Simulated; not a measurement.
# W (Pbcm): projected density of states, by script

Aim: a projected density of states, for W (Pbcm), run from a script.

Program: an electronic-structure code through its Python package. Level of theory: DFT PBEsol, plane waves, PAW. These are calculated values, not measurements.

## 1. The structure

Symmetry: Pbcm, No. 57, orthorhombic system. Conventional cell: a = 2.810 Å, b = 4.864 Å, c = 4.924 Å, α = 90.00°, β = 90.00°, γ = 90.00°. W (site symmetry m) has 12 W at 2.70 to 3.06 Å as nearest neighbours.

w.cif, read by the script:

```cif
data_W
_cell_length_a 2.809662
_cell_length_b 4.863870
_cell_length_c 4.923695
_cell_angle_alpha 90.00000
_cell_angle_beta 90.00000
_cell_angle_gamma 90.00000
_symmetry_space_group_name_H-M 'P 1'
_symmetry_Int_Tables_number 1
loop_
_symmetry_equiv_pos_as_xyz
'x, y, z'
loop_
_atom_site_label
_atom_site_type_symbol
_atom_site_fract_x
_atom_site_fract_y
_atom_site_fract_z
W1 W    0.793172    0.563157    0.250000
W2 W    0.206828    0.063157    0.250000
W3 W    0.206828    0.436843    0.750000
W4 W    0.793172    0.936843    0.750000
```

## 2. The script

The input, w.py:

```python
"""Which atoms and shells make the states of W."""

from dataclasses import dataclass

import dft as az
from ase.io import read
import matplotlib.pyplot as plt
import numpy as np


@dataclass
class Options:
    functional: str = "pbesol"
    cutoff: int = 530
    k_density: float = 3.4
    filling: str = "Marzari-Vanderbilt"
    extra_bands: int = 14


opts = Options()

atoms = read("w.cif")
crystal = az.Crystal.from_ase(atoms)

calc = (
    crystal.calculation()
    .functional(opts.functional)
    .basis(opts.cutoff, xc_grid=2)
    .kpoints(density=opts.k_density)
    .occupations(opts.filling)
    .scf(extra_bands=opts.extra_bands)
    .density_of_states(projected=True, energy_step=0.05)
)
session = calc.session()
planned = session.plan(threads=1)
done = planned.execute()
data = done.report

dos = done.density_of_states()
energy = np.asarray(dos.energies_ev) - dos.fermi_ev
curves = {}
for site in done.projected_density_of_states().sites:
    for shell in site.shells:
        weight = sum(np.sum(curve.g_bin_mean_per_ev, axis=0) for curve in shell.curves)
        name = f"{site.species} {shell.label}"
        curves[name] = curves.get(name, 0) + weight

window = (energy > -8) & (energy < 4)
fig, ax = plt.subplots(figsize=(5.5, 3.5))
for name, g in curves.items():
    if g[window].max() > 0.05:
        ax.plot(energy[window], g[window], label=name, lw=1)
        print(f"{name:8s} peak {g[window].max():7.3f} states/eV at {energy[window][g[window].argmax()]:6.2f} eV")
ax.set(xlabel="E - E_F (eV)", ylabel="states/eV")
ax.legend(fontsize=7)
fig.tight_layout()
fig.savefig("pdos.png", dpi=100)
```

## 3. What the engine is handed

The engine receives this input:

```yaml
crystal:
  lattice:
    - [2.809662, 0.0, 0.0]
    - [0.0, 4.86387, 0.0]
    - [0.0, 0.0, 4.923695]
  atoms:
    - { symbol: W, position: [0.7931719999999999, 0.563157, 0.25] }
    - { symbol: W, position: [0.206828, 0.063157, 0.25] }
    - { symbol: W, position: [0.206828, 0.436843, 0.75] }
    - { symbol: W, position: [0.7931719999999999, 0.9368429999999999, 0.75] }
basis:
  ecutwfc: 530.0
  xc_grid: 2
kpoints:
  mp_grid:
    kspacing: 0.29411764705882354
hamiltonian:
  xc: pbesol
scf:
  n_extra_bands: 14
  occupations:
    method: cold
output:
  dos:
    de: 0.05
    projected: true
```

## 4. Launch

Run with:

```
python w.py
```

The log of the run:

```text
W 6S     peak   1.149 states/eV at  -4.96 eV
W 5P     peak   0.063 states/eV at  -3.01 eV
W 5D     peak   5.514 states/eV at  -2.21 eV
```

Run time: 12 s. Hardware: 1 thread of Arm Neoverse V1, shared host; peak memory 0.55 GiB.

## 5. Size and end state of the run

From the engine's report, whether the script printed it or not:

```
                                                                  item         value
                                                     SCF cycles in all             6
                                                       k-points solved            45
                                                           plane waves          1851
                                                                 bands            42
                                                     valence electrons            56
                                                      free energy (eV)  -41024.10800
                                                      Fermi level (eV)        20.690
lowest empty less highest filled level on the mesh, by band count (eV)        -1.297
```

## 6. Density of states

From dos.tsv among the run's results, states per cell in windows of 2 eV from the Fermi level (on a coarse mesh the curve is spiky, and it ends where the bands solved end):

```
from  to  states
 -10  -8    0.13
  -8  -6    1.04
  -6  -4    5.97
  -4  -2    8.19
  -2   0    8.80
   0   2    7.14
   2   4    7.21
   4   6    5.90
   6   8    3.08
```

## 7. What came out

```
       quantity                                 value
    free energy  -41024.1080 eV (-10256.0270 eV/atom)
gap on the mesh                                  none
```

What this shows: The mesh shows no gap. What to keep in mind:
- The run is spin-unpolarised.
- The mesh is modest for a metal, so energies can be off by several to tens of meV an atom and pressures by half a GPa or more; differences at equal mesh fare better.
- Peaks are the largest values inside the energy window taken; deeper bands lie outside it.
- Spin-orbit coupling, which matters for elements this heavy, is left out.
- This isn't the structure that W takes at ambient conditions.
- Curves are summed over the cell's atoms. Only shells that the potentials hold have channels, so projections don't add up to the total, least of all where a shell is missing (p of most metals); heights and places of peaks move with the mesh.
- The computed bands are complete only to about 8.4 eV above the Fermi level; beyond that the density of states is undercounted.
